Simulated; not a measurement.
# CH5BClIn: a spread of methods and bases, part 2 of 2

Gaussian basis; the settings change from run to run.

### 7 PBE0-DH/def2-TZVPD

This run has charge +1, multiplicity 2, atoms shaken by 0.03 Å, high accuracy, the search for lower states set to full.

in.yaml reads:

```yaml
crystal:
  periodic: [false, false, false]
  atoms:
    - {symbol: C, position_ang: [0.409398, 1.138557, -0.896715]}
    - {symbol: B, position_ang: [0.614370, -0.032263, 0.032200]}
    - {symbol: Cl, position_ang: [2.327264, -0.457393, 0.418773]}
    - {symbol: In, position_ang: [-0.953112, -1.290585, 1.064154]}
    - {symbol: H, position_ang: [1.215765, 1.820779, -1.037475]}
    - {symbol: H, position_ang: [0.162620, 0.712427, -1.940247]}
    - {symbol: H, position_ang: [-0.583363, 1.770881, -0.587800]}
    - {symbol: H, position_ang: [-1.609030, -2.785248, 0.352139]}
    - {symbol: H, position_ang: [-1.599038, -0.961559, 2.606911]}
basis:
  gaussian: {orbitals: def2-TZVPD}
total_charge: 1
magnetization: {spin_polarized: true, initial_magnetization: 1}
hamiltonian: {xc: {name: PBE0-DH}}
accuracy: high
scf: {lower_state_search: full}
output: {forces: true}
```

Command:

```bash
$ dft run in.yaml --threads 2 --pin off --events-out ev --progress --plain --max-ram 20480MiB --backend cpu
```

Standard output (excerpt; [...] marks lines left out):

```text
Functional definition: PBE0-DH
  name "PBE0-DH"
  cite "Brémond & Adamo, J. Chem. Phys. 135, 024106 (2011) doi:10.1063/1.3604569"
  cite "Perdew, Burke & Ernzerhof, Phys. Rev. Lett. 77, 3865 (1996) doi:10.1103/PhysRevLett.77.3865"
[...]
3805 factors; integrals over basis functions are off by at most 4.0e-9 eV
[...]
mean field -19471.20578887 eV, -715.5536146836 hartree, gradient 4.9e-8 eV, S^2 0.762024; 5 other end points of the search recorded, 0 dependent functions left out
11 core orbitals not correlated: weight in the atoms' cores, before any rotation towards them, 1.000 or more for the frozen orbitals, at most 0.000 for the correlated occupied ones
reference -19471.20579255 eV, -715.5536148188 hartree; 16, 15 occupied and 194, 195 virtual orbitals, 3805 factors
second order -24.50099037 eV of doubles, -0.00000000 eV of singles
[...]
Total energy: -19474.26841634 eV, -715.6661641674 hartree
Atom 0 at     0.409398     1.138557    -0.896715 Å, force    -4.879433     0.901669    -1.092340 eV/Å
Atom 1 at     0.614370    -0.032263     0.032200 Å, force     4.649375     0.514722    -0.350781 eV/Å
Atom 2 at     2.327264    -0.457393     0.418773 Å, force    -2.486619    -0.214131     0.074472 eV/Å
Atom 3 at    -0.953112    -1.290585     1.064154 Å, force    -1.583109    -1.782555     0.834665 eV/Å
Atom 4 at     1.215765     1.820779    -1.037475 Å, force     0.820994     0.303176     0.317018 eV/Å
Atom 5 at     0.162620     0.712427    -1.940247 Å, force     0.166117     0.493654     1.417534 eV/Å
Atom 6 at    -0.583363     1.770881    -0.587800 Å, force     2.362567    -1.430387    -0.931689 eV/Å
Atom 7 at    -1.609030    -2.785248     0.352139 Å, force     0.623361     0.672040    -0.321813 eV/Å
Atom 8 at    -1.599038    -0.961559     2.606911 Å, force     0.326747     0.541812     0.052933 eV/Å
Dipole moment:    -0.026073     0.385336    -0.371034 e Å
```

Wall time 3.1 min (2 threads of AMD EPYC 7R13, shared host); peak memory 1.9 GiB.

Largest force 5.081 eV/Å, ⟨S²⟩ 0.762.

### 8 revPBE/def2-SVPD

This run has charge -1, multiplicity 2, restricted open-shell orbitals, D3(BJ) dispersion, the search for lower states set to full.

in.yaml reads:

```yaml
crystal:
  periodic: [false, false, false]
  atoms:
    - {symbol: C, position_ang: [0.370621, 1.168406, -0.917703]}
    - {symbol: B, position_ang: [0.606961, -0.008541, 0.070137]}
    - {symbol: Cl, position_ang: [2.277782, -0.452953, 0.439284]}
    - {symbol: In, position_ang: [-0.961189, -1.305762, 1.060000]}
    - {symbol: H, position_ang: [1.233698, 1.826598, -1.043148]}
    - {symbol: H, position_ang: [0.159137, 0.713995, -1.897373]}
    - {symbol: H, position_ang: [-0.514047, 1.761466, -0.671374]}
    - {symbol: H, position_ang: [-1.581547, -2.746484, 0.324645]}
    - {symbol: H, position_ang: [-1.591406, -0.956727, 2.635531]}
basis:
  gaussian: {orbitals: def2-SVPD}
total_charge: -1
magnetization: {spin_polarized: false, initial_magnetization: 1}
hamiltonian: {xc: {name: revPBE}, dispersion: d3bj}
scf: {lower_state_search: full}
output: {forces: true}
```

Same command.

Standard output (excerpt; [...] marks lines left out):

```text
Functional definition: revPBE
  name "revPBE"
  cite "Zhang & Yang, Phys. Rev. Lett. 80, 890 (1998) doi:10.1103/PhysRevLett.80.890"
  cite "Perdew, Burke & Ernzerhof, Phys. Rev. Lett. 77, 3865 (1996) doi:10.1103/PhysRevLett.77.3865"
[...]
1277 factors; their error is unknown
[...]
mean field -19485.18021897 eV, -716.0671655177 hartree, gradient 9.4e-6 eV, S^2 0.750000; 22 other end points of the search recorded, 0 dependent functions left out
[...]
reference -19485.18029679 eV, -716.0671683773 hartree; 28, 27 occupied and 111, 112 virtual orbitals, 1277 factors
Total energy: -19485.61690943 eV, -716.0832135960 hartree
Atom 0 at     0.370621     1.168406    -0.917703 Å, force     0.153998     0.078804    -0.121455 eV/Å
Atom 1 at     0.606961    -0.008541     0.070137 Å, force    -1.244129    -0.302267     0.560653 eV/Å
Atom 2 at     2.277782    -0.452953     0.439284 Å, force     1.565399    -0.355300    -0.117495 eV/Å
Atom 3 at    -0.961189    -1.305762     1.060000 Å, force    -0.004314     0.356450    -0.290743 eV/Å
Atom 4 at     1.233698     1.826598    -1.043148 Å, force     0.538954     0.486112    -0.113098 eV/Å
Atom 5 at     0.159137     0.713995    -1.897373 Å, force    -0.102421    -0.079095    -0.421169 eV/Å
Atom 6 at    -0.514047     1.761466    -0.671374 Å, force    -0.530689     0.255718     0.164220 eV/Å
Atom 7 at    -1.581547    -2.746484     0.324645 Å, force    -0.011371    -0.596020    -0.040460 eV/Å
Atom 8 at    -1.591406    -0.956727     2.635531 Å, force    -0.365429     0.155598     0.379548 eV/Å
Dipole moment:     0.359957     0.305104    -0.244719 e Å
```

Wall time 28 s (2 threads of AMD EPYC 7R13, shared host).

Largest force 1.610 eV/Å.

### 9 revPBE/x2c-TZVPPall

This run has D3(BJ) with three-body dispersion.

in.yaml: that of step 8 with these lines changed.

```diff
@@ -13,7 +13,4 @@
 basis:
-  gaussian: {orbitals: def2-SVPD}
-total_charge: -1
-magnetization: {spin_polarized: false, initial_magnetization: 1}
-hamiltonian: {xc: {name: revPBE}, dispersion: d3bj}
-scf: {lower_state_search: full}
+  gaussian: {orbitals: x2c-TZVPPall}
+hamiltonian: {xc: {name: revPBE}, dispersion: d3bjatm}
 output: {forces: true}
```

Launched as before.

Standard output (excerpt; [...] marks lines left out):

```text
Functional definition: revPBE
  name "revPBE"
  cite "Zhang & Yang, Phys. Rev. Lett. 80, 890 (1998) doi:10.1103/PhysRevLett.80.890"
  cite "Perdew, Burke & Ernzerhof, Phys. Rev. Lett. 77, 3865 (1996) doi:10.1103/PhysRevLett.77.3865"
[...]
1495 factors; their error is unknown
[...]
mean field -174382.27706377 eV, -6408.4304815407 hartree, gradient 2.1e-5 eV, S^2 0.000000; 0 other end points of the search recorded, 0 dependent functions left out
[...]
reference -174382.27712748 eV, -6408.4304838822 hartree; 41, 41 occupied and 193, 193 virtual orbitals, 1495 factors
Total energy: -174382.71355643 eV, -6408.4465223500 hartree
Relativity: scalar
Atom 0 at     0.370621     1.168406    -0.917703 Å, force    -0.014866     0.034845     0.003170 eV/Å
Atom 1 at     0.606961    -0.008541     0.070137 Å, force    -0.113532    -0.023840     0.033400 eV/Å
Atom 2 at     2.277782    -0.452953     0.439284 Å, force     0.334354    -0.100845     0.084168 eV/Å
Atom 3 at    -0.961189    -1.305762     1.060000 Å, force     0.032179     0.062301    -0.048390 eV/Å
Atom 4 at     1.233698     1.826598    -1.043148 Å, force     0.178388     0.144396    -0.036563 eV/Å
Atom 5 at     0.159137     0.713995    -1.897373 Å, force    -0.048190    -0.076927    -0.204473 eV/Å
Atom 6 at    -0.514047     1.761466    -0.671374 Å, force    -0.190938     0.127013     0.041055 eV/Å
Atom 7 at    -1.581547    -2.746484     0.324645 Å, force    -0.088423    -0.195601    -0.080605 eV/Å
Atom 8 at    -1.591406    -0.956727     2.635531 Å, force    -0.088970     0.028657     0.208237 eV/Å
Dipole moment:    -0.030090     0.238643    -0.214490 e Å
```

Run time: 4 s. Hardware: 2 threads of AMD EPYC 7R13, shared host.

Largest force 0.359 eV/Å, dipole 1.55 D.

### 10 PBE-QIDH/def2-SVP

Set apart from the defaults: a point charge of 1.00 e beside it.

in.yaml: that of step 9 with these lines changed.

```diff
@@ -13,4 +13,4 @@
 basis:
-  gaussian: {orbitals: x2c-TZVPPall}
-hamiltonian: {xc: {name: revPBE}, dispersion: d3bjatm}
+  gaussian: {orbitals: def2-SVP, point_charges: [{charge: 1.00, position_ang: [5.640, -0.181, -0.791]}]}
+hamiltonian: {xc: {name: PBE-QIDH}}
 output: {forces: true}
```

Launched as before.

Standard output (excerpt; [...] marks lines left out):

```text
Functional definition: PBE-QIDH
  name "PBE-QIDH"
  cite "Brémond, Sancho-García, Pérez-Jiménez & Adamo, J. Chem. Phys. 141, 031101 (2014) doi:10.1063/1.4890314"
  cite "Perdew, Burke & Ernzerhof, Phys. Rev. Lett. 77, 3865 (1996) doi:10.1103/PhysRevLett.77.3865"
[...]
1047 factors; integrals over basis functions are off by at most 1.4e-3 eV
[...]
mean field -19464.15099427 eV, -715.2943557639 hartree, gradient 3.0e-6 eV, S^2 0.000000; 0 other end points of the search recorded, 0 dependent functions left out
11 core orbitals not correlated: weight in the atoms' cores, before any rotation towards them, 1.000 or more for the frozen orbitals, at most 0.000 for the correlated occupied ones
reference -19464.15100882 eV, -715.2943562987 hartree; 16, 16 occupied and 70, 70 virtual orbitals, 1047 factors
second order -13.90179788 eV of doubles, -0.00000000 eV of singles
[...]
Total energy: -19468.78494145 eV, -715.4646501817 hartree
Atom 0 at     0.370621     1.168406    -0.917703 Å, force     0.152381    -0.046046     0.010140 eV/Å
Atom 1 at     0.606961    -0.008541     0.070137 Å, force    -0.684902     0.137742    -0.123289 eV/Å
Atom 2 at     2.277782    -0.452953     0.439284 Å, force     0.851310    -0.106040     0.031918 eV/Å
Atom 3 at    -0.961189    -1.305762     1.060000 Å, force    -0.343527    -0.226990     0.205604 eV/Å
Atom 4 at     1.233698     1.826598    -1.043148 Å, force     0.069967     0.125221    -0.020153 eV/Å
Atom 5 at     0.159137     0.713995    -1.897373 Å, force    -0.039162    -0.062713    -0.062943 eV/Å
Atom 6 at    -0.514047     1.761466    -0.671374 Å, force    -0.052904     0.038887     0.036966 eV/Å
Atom 7 at    -1.581547    -2.746484     0.324645 Å, force     0.103151     0.096641    -0.034223 eV/Å
Atom 8 at    -1.591406    -0.956727     2.635531 Å, force     0.102343     0.049514    -0.101160 eV/Å
Dipole moment:    -0.434297     0.203354    -0.156268 e Å
```

Run time: 6 s. Hardware: 2 threads of AMD EPYC 7R13, shared host.

Largest force 0.858 eV/Å, dipole 2.42 D.

### 11 All runs side by side

| level | charge | multiplicity | geometry | functions | energy (eV) | time |
| --- | --- | --- | --- | --- | --- | --- |
| r2SCAN/STO-3G | 1 | 2 | relaxed | 51 | -168850.537 | 10 s |
| B2GP-PLYP/def2-mTZVP | 0 | 1 | relaxed | 111 | -19509.090 | 7 s |
| PBE0-DH/def2-TZVPD | 0 | 1 | relaxed | 221 | -19483.758 | 61 s |
| B97M-V/x2c-TZVPPall | 0 | 1 | scaled | 234 | -174356.851 | 14 s |
| B97/STO-3G | 0 | 1 | relaxed | 51 | -168848.111 | 2.2 s |
| PBE0-DH/def2-TZVPD | 1 | 2 | shaken | 221 | -19474.268 | 3.1 min |
| revPBE/def2-SVPD | -1 | 2 | relaxed | 139 | -19485.617 | 28 s |
| revPBE/x2c-TZVPPall | 0 | 1 | relaxed | 234 | -174382.714 | 4 s |
| PBE-QIDH/def2-SVP | 0 | 1 | relaxed, point charge | 97 | -19468.785 | 6 s |

### 12 Results

This closing draws on all 2 parts.

| quantity | value |
| --- | --- |
| runs | 9 |
| quickest | B97/STO-3G, 2.2 s |
| slowest | PBE0-DH/def2-TZVPD, 3.1 min |
| spread of total energies, same state and geometry | 154899.0 eV |
| dipole, same state and geometry | 1.55 to 1.80 D |

In words: Run time spans a factor of 85, from B97/STO-3G to PBE0-DH/def2-TZVPD. The jobs differ in tasks and options as well as level. The totals spread over 154899 eV; they can't be compared across methods or bases. Some of these runs are scalar-relativistic and others not, which shifts the totals of all-electron atoms past neon by eV; core potentials, where a basis has them, take the core out of the total altogether. At the PBE0-D4/def2-TZVP geometry and in the same state, runs without warnings or point charges leave forces up to 3.34 eV/Å (B97/STO-3G). At that geometry and state the dipole changes by 16 % between the lowest and highest value.
